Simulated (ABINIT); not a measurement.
Si:

```
Si
1.0
     3.83132    0.00000    0.00000
    -1.91566    3.31802    0.00000
     0.00000    0.00000    6.33262
Si
4
Direct
  0.66667 0.33333 0.93699
  0.33333 0.66667 0.43699
  0.66667 0.33333 0.56301
  0.33333 0.66667 0.06301
```

This isn't the form of Si at room conditions, which is diamond.

- Program: ABINIT 10.8.3 (patched build)
- Task: relaxation of cell and atoms
- Functional: LDA
- Potentials or basis: JTH PAW LDA v2.0
- Cutoff: 408 eV
- k mesh: 8 × 8 × 4
- Occupations: fermi-dirac, width 0.05 eV
- Spin: no spin polarisation

At the start: pressure -2.1 GPa; volume 20.13 Å³/atom.

Problem. How do energy, volume and symmetry change on relaxing?

Solution. Over 4 steps the energy falls by 2.9 meV/atom and the volume is 19.68 Å³/atom (-2.2 %); space group P6_3/mmc (No. 194, to 0.05 Å).

The path:
```csv
step,energy change (eV),largest force (eV/Å),pressure (GPa),volume (Å³)
1,0.0000,0.0155,-2.07,80.50
2,-0.0057,0.0085,-1.50,79.99
3,-0.0118,0.0073,0.05,78.68
4,-0.0118,0.0048,0.00,78.72
```

Final structure:
```
CELL_PARAMETERS angstrom
3.80272 0.00000 0.00000
-1.90136 3.29325 0.00000
0.00000 0.00000 6.28582
ATOMIC_POSITIONS crystal
Si 0.66667 0.33333 0.93705
Si 0.33333 0.66667 0.43705
Si 0.66667 0.33333 0.56295
Si 0.33333 0.66667 0.06295
```

The LDA cell relaxation behind this (4 atoms in its input) needed 35 s of wall time on one thread of Intel Xeon 6975P-C (Granite Rapids). Command: `abinit run.abi > log 2>&1`. The host was shared with other jobs, which can slow a run.
